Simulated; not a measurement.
## TeAs: the effect of functional

The system is TeAs.

```
Te As
1.0
     0.00000    3.02587    3.02587
     3.02587    0.00000    3.02587
     3.02587    3.02587    0.00000
Te As
1 1
Direct
  0.50000 0.50000 0.50000
  0.00000 0.00000 0.00000
```

The cell comes from a database or a generator and needn't be the stable form of this composition.

The cell isn't the ideal one: volume scaled by 1.06.

Alike in all runs:

- Program: an electronic-structure code
- Task: single point
- Potentials or basis: built-in PAW
- k mesh: 8 × 8 × 8
- Occupations: fermi-dirac, width 0.05 eV
- Spin: no spin polarisation

```tsv
functional	cutoff	pressure (GPa)
LDA	420 eV (not typed: the program's choice for these potentials)	-6.8
PBEsol	420 eV (not typed: the program's choice for these potentials)	-5.8
r2SCAN	500 eV (not typed: the program's choice for these potentials)	?
```

**Question.** What does the run with functional r2SCAN give?

**Answer.** Pressure -4.2 GPa.

Caveats: the PAW data sets come from PBE, with cores solved anew for the run's functional, which leaves a small shift of forces and pressure.

Wall time of the runs with 2 atoms in the input: LDA single point, 1.5 s; PBEsol single point, 2.2 s; r2SCAN single point, 3.8 s. They ran on 2 threads of AMD EPYC 7R43 (Zen 3). Each time covers all that its run computed. The hosts were shared with other jobs. The program was a development build.
